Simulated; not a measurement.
# BeF (doublet): wave-function methods side by side at distance F1–Be2 = 3.647 Å, cc-pVTZ, part 2 of 2

Gaussian basis; cc-pVTZ, core rule «outside noble gas», up to 2 orbitals frozen.

### 8 CCSDT(Q) on UHF

The input, in.yaml:

```yaml
crystal:
  periodic: [false, false, false]
  atoms:
    - {symbol: F, position_ang: [0.000000, 0.000000, 0.000000]}
    - {symbol: Be, position_ang: [0.000000, 0.000000, 3.647000]}
basis:
  gaussian: {orbitals: cc-pVTZ}
magnetization: {spin_polarized: true, initial_magnetization: 1}
correlation: {method: ccsdt_q, electrons: outside_noble_gas}
```

On the command line:

```sh
$ dft run in.yaml --threads 1 --pin off --events-out ev --progress --plain --max-ram 2393MiB
```

Standard output (excerpt; [...] marks lines left out):

```text
Functional definition: HF
  name "HF"
  cite "Fock, Z. Phys. 61, 126 (1930) doi:10.1007/BF01340294"
  parent pbe
[...]
611 factors; integrals over basis functions are off by at most 2.1e-7 eV
[...]
mean field -3101.52480319 eV, -113.9789342282 hartree, gradient 1.7e-6 eV, S^2 0.917745; 33 other end points of the search recorded, 0 dependent functions left out
determinant -3101.52480319 eV, -113.9789342282 hartree, with singles and doubles -3108.51137328 eV, -114.2356859434 hartree
determinant -3101.50813678 eV, -113.9783217490 hartree, with singles and doubles -3108.50438588 eV, -114.2354291613 hartree
determinant -3101.50461258 eV, -113.9781922369 hartree, with singles and doubles -3108.51372570 eV, -114.2357723932 hartree
determinant -3101.50454388 eV, -113.9781897123 hartree, with singles and doubles -3108.50670999 eV, -114.2355145705 hartree
[...]
determinant -3101.49794523 eV, -113.9779472165 hartree, with singles and doubles -3108.49920373 eV, -114.2352387205 hartree
determinant -3101.50274693 eV, -113.9781236757 hartree, with singles and doubles -3108.52105554 eV, -114.2360417600 hartree
determinant -3101.50274693 eV, -113.9781236757 hartree, with singles and doubles -3108.51090700 eV, -114.2356688077 hartree
2 core orbitals not correlated: weight in the atoms' cores, before any rotation towards them, 1.000 or more for the frozen orbitals, at most 0.000 for the correlated occupied ones
reference -3101.52480319 eV, -113.9789342282 hartree; 5, 4 occupied and 53, 54 virtual orbitals, 611 factors
second order -6.09486382 eV of doubles, -0.00000000 eV of singles
cycle   1  -6.51562615 eV  change   -4.2e-1 eV  update   8.2e-2
[...]
cycle  32  -7.09306187 eV  change   -6.6e-8 eV  update   8.4e-7
perturbative correction -0.00215482 eV, -0.0000791881 hartree
Total energy: -3108.62001988 eV, -114.2396786322 hartree
```

Wall time 3.9 min (1 thread of Intel Xeon at 2.50GHz, shared host); peak memory 0.65 GiB.

From the report: ⟨S²⟩ of the determinant 0.918 (pure doublet: 0.75); correlation -7.0952 eV; T1 0.055; largest double amplitude 0.13.

### 9 CASSCF and NEVPT2, 3 electrons in 3 orbitals

The input, in.yaml:

```yaml
crystal:
  periodic: [false, false, false]
  atoms:
    - {symbol: F, position_ang: [0.000000, 0.000000, 0.000000]}
    - {symbol: Be, position_ang: [0.000000, 0.000000, 3.647000]}
basis:
  gaussian: {orbitals: cc-pVTZ}
magnetization: {spin_polarized: false, initial_magnetization: 1}
correlation: {method: sc_nevpt2, electrons: outside_noble_gas, active_space: {window: {electrons: 3, orbitals: 3}}}
```

Same command.

Standard output (excerpt; [...] marks lines left out):

```text
Functional definition: HF
  name "HF"
  cite "Fock, Z. Phys. 61, 126 (1930) doi:10.1007/BF01340294"
  parent pbe
[...]
360 factors; integrals over basis functions are off by at most 1.4e-3 eV
[...]
mean field -3101.37856357 eV, -113.9735600213 hartree, gradient 3.7e-6 eV, S^2 0.750000; 9 other end points of the search recorded, 0 dependent functions left out
reference -3101.37856357 eV, -113.9735600213 hartree; 7, 6 occupied and 53, 54 virtual orbitals, 360 factors
state -3101.87281265 eV, -113.9917233398 hartree
state -3101.87281265 eV, -113.9917233398 hartree; corrected -3107.78262386 eV, -114.2089048962 hartree
Total energy: -3107.78262386 eV, -114.2089048962 hartree
```

Wall time 8 s (1 thread of Intel Xeon at 2.50GHz, shared host).

From the report: 9 determinants; active occupations 1.89, 1.00, 0.11.

### 10 CASSCF and MRCISD+Q, 9 electrons in 8 orbitals

The input, in.yaml:

```yaml
crystal:
  periodic: [false, false, false]
  atoms:
    - {symbol: F, position_ang: [0.000000, 0.000000, 0.000000]}
    - {symbol: Be, position_ang: [0.000000, 0.000000, 3.647000]}
basis:
  gaussian: {orbitals: cc-pVTZ}
magnetization: {spin_polarized: false, initial_magnetization: 1}
correlation: {method: fic_mrcisd_q, electrons: outside_noble_gas, active_space: {window: {electrons: 9, orbitals: 8}, shells: [{species: Be, l: s, shell: 2}, {species: Be, l: p, shell: 2}, {species: F, l: s, shell: 2}, {species: F, l: p, shell: 2}]}}
```

The command is unchanged.

Standard output (excerpt; [...] marks lines left out):

```text
Functional definition: HF
  name "HF"
  cite "Fock, Z. Phys. 61, 126 (1930) doi:10.1007/BF01340294"
  parent pbe
[...]
611 factors; integrals over basis functions are off by at most 2.1e-7 eV
[...]
mean field -3101.37862143 eV, -113.9735621477 hartree, gradient 3.7e-6 eV, S^2 0.750000; 9 other end points of the search recorded, 0 dependent functions left out
reference -3101.37862143 eV, -113.9735621477 hartree; 7, 6 occupied and 53, 54 virtual orbitals, 611 factors
state -3102.56567595 eV, -114.0171855965 hartree
contracted CI cycle   1: correlation 0.00000000 eV, 0.0000000000 hartree, residual 3.64e1 eV
contracted CI cycle   2: correlation -5.70939483 eV, -0.2098163899 hartree, residual 3.72e0 eV
contracted CI cycle   3: correlation -5.79032832 eV, -0.2127906408 hartree, residual 7.82e-1 eV
contracted CI cycle   4: correlation -5.79521047 eV, -0.2129700567 hartree, residual 2.74e-1 eV
contracted CI cycle   5: correlation -5.79575784 eV, -0.2129901723 hartree, residual 6.65e-2 eV
contracted CI cycle   6: correlation -5.79578989 eV, -0.2129913500 hartree, residual 1.47e-2 eV
contracted CI cycle   7: correlation -5.79579138 eV, -0.2129914048 hartree, residual 3.48e-3 eV
contracted CI cycle   8: correlation -5.79579146 eV, -0.2129914075 hartree, residual 8.87e-4 eV
state -3102.56567595 eV, -114.0171855965 hartree; corrected -3108.57148376 eV, -114.2378949626 hartree
Total energy: -3108.57148376 eV, -114.2378949626 hartree
Checks for a lower state left out: starts, orbital_swaps
```

Run time: 11 s. Hardware: 1 thread of Intel Xeon at 2.50GHz, shared host; peak memory 0.26 GiB.

From the report: 1,000 determinants; active occupations 2.00, 2.00, 2.00, 1.80, 1.00, 0.07, 0.07, 0.07.

### 11 CASSCF and NEVPT2, 9 electrons in 8 orbitals

The input, in.yaml:

```yaml
crystal:
  periodic: [false, false, false]
  atoms:
    - {symbol: F, position_ang: [0.000000, 0.000000, 0.000000]}
    - {symbol: Be, position_ang: [0.000000, 0.000000, 3.647000]}
basis:
  gaussian: {orbitals: cc-pVTZ}
magnetization: {spin_polarized: false, initial_magnetization: 1}
correlation: {method: sc_nevpt2, electrons: outside_noble_gas, active_space: {window: {electrons: 9, orbitals: 8}, shells: [{species: Be, l: s, shell: 2}, {species: Be, l: p, shell: 2}, {species: F, l: s, shell: 2}, {species: F, l: p, shell: 2}]}}
```

Same command.

Standard output (excerpt; [...] marks lines left out):

```text
Functional definition: HF
  name "HF"
  cite "Fock, Z. Phys. 61, 126 (1930) doi:10.1007/BF01340294"
  parent pbe
[...]
611 factors; integrals over basis functions are off by at most 2.1e-7 eV
[...]
mean field -3101.37862143 eV, -113.9735621477 hartree, gradient 3.7e-6 eV, S^2 0.750000; 9 other end points of the search recorded, 0 dependent functions left out
reference -3101.37862143 eV, -113.9735621477 hartree; 7, 6 occupied and 53, 54 virtual orbitals, 611 factors
state -3102.56567595 eV, -114.0171855965 hartree
state -3102.56567595 eV, -114.0171855965 hartree; corrected -3107.63650364 eV, -114.2035350771 hartree
Total energy: -3107.63650364 eV, -114.2035350771 hartree
Checks for a lower state left out: starts, orbital_swaps
```

Run time: 7 s. Hardware: 1 thread of Intel Xeon at 2.50GHz, shared host.

From the report: 1,000 determinants; active occupations 2.00, 2.00, 2.00, 1.80, 1.00, 0.07, 0.07, 0.07.

### 12 How many determinants matter

Natural occupations of the CASSCF valence state about the gap (report; correlated orbitals 1 to 8): 2.000, 2.000, 2.000, 1.804, 1.000, 0.066, 0.065, 0.065. The count of effectively unpaired electrons, Σ n²(2 − n)², is 1.17; a single determinant of this spin has 1.

### 13 All levels against the top one

The yardstick is UCCSDT(Q), where the cluster series has nearly closed. Rows without a time come out of other runs: HF, MP2 and CCSD of CCSD(T), CCSDT of CCSDT(Q), CASSCF and MRCISD of the multireference runs.

Differences are taken before rounding.

```
          method  energy from the lowest RHF (kJ/mol)  from UCCSDT(Q) (kJ/mol)     time
             RHF                                  0.0                   +698.7         
             UHF                                -14.1                   +684.6         
            RMP2                               -613.4                    +85.3         
            UMP2                               -602.2                    +96.5         
            CISD                               -638.2                    +60.5     11 s
           RCCSD                               -687.9                    +10.8         
           UCCSD                               -688.2                    +10.5         
        RCCSD(T)                               -697.8                     +0.9     25 s
        UCCSD(T)                               -697.9                     +0.8     53 s
         BCCD(T)                               -697.8                     +0.9     25 s
          RCCSDT                               -698.4                     +0.3         
          UCCSDT                               -698.5                     +0.2         
       RCCSDT(Q)                               -698.5                     +0.2  3.4 min
       UCCSDT(Q)                               -698.7                        0  3.9 min
     CASSCF pair                                -47.7                   +651.0         
     NEVPT2 pair                               -617.9                    +80.8      8 s
  CASSCF valence                               -114.5                   +584.2         
  NEVPT2 valence                               -603.8                    +94.9      7 s
  MRCISD valence                               -673.7                    +24.9         
MRCISD+Q valence                               -694.0                     +4.7     11 s
```

Among the levels timed on like hardware and quicker than the yardstick, those that no quicker one beats, quickest first: NEVPT2 valence (7 s, +94.9 kJ/mol); NEVPT2 pair (8 s, +80.8 kJ/mol); CISD (11 s, +60.5 kJ/mol); MRCISD+Q valence (11 s, +4.7 kJ/mol); BCCD(T) (25 s, +0.9 kJ/mol); UCCSD(T) (53 s, +0.8 kJ/mol); RCCSDT(Q) (3.4 min, +0.2 kJ/mol).

### 14 Results

This closing draws on all 2 parts.

```
                         quantity                                                   value
   UCCSDT(Q) below the RHF energy                                              -7.2415 eV
              RMP2 from UCCSDT(Q)                                            +85.3 kJ/mol
              UMP2 from UCCSDT(Q)                                            +96.5 kJ/mol
             RCCSD from UCCSDT(Q)                                            +10.8 kJ/mol
          RCCSD(T) from UCCSDT(Q)                                             +0.9 kJ/mol
          UCCSD(T) from UCCSDT(Q)                                             +0.8 kJ/mol
         RCCSDT(Q) from UCCSDT(Q)                                             +0.2 kJ/mol
       NEVPT2 pair from UCCSDT(Q)                                            +80.8 kJ/mol
    NEVPT2 valence from UCCSDT(Q)                                            +94.9 kJ/mol
  MRCISD+Q valence from UCCSDT(Q)                                             +4.7 kJ/mol
levels within 1 kcal/mol (43 meV)  RCCSD(T), UCCSD(T), BCCD(T), RCCSDT, UCCSDT, RCCSDT(Q)
                    T1 diagnostic                                                   0.016
   effectively unpaired electrons                                                    1.17
```

In words: RCCSD(T) misses by +0.9 kJ/mol, 0.1 % of the correlation energy. One determinant dominates. Of the multireference levels listed MRCISD+Q valence comes nearest in total energy (+4.7 kJ/mol), which doesn't show that its space is the better one. These misses are within one basis, not against nature; the frozen cores of restricted and unrestricted runs differ, which can shift their rows.

RCCSDT(Q) reaches 0.2 kJ/mol from the reference in 3.4 min, where UCCSDT(Q) took 3.9 min; the quickest level in the cost chart, NEVPT2 valence, takes 7 s and misses by 94.9 kJ/mol.
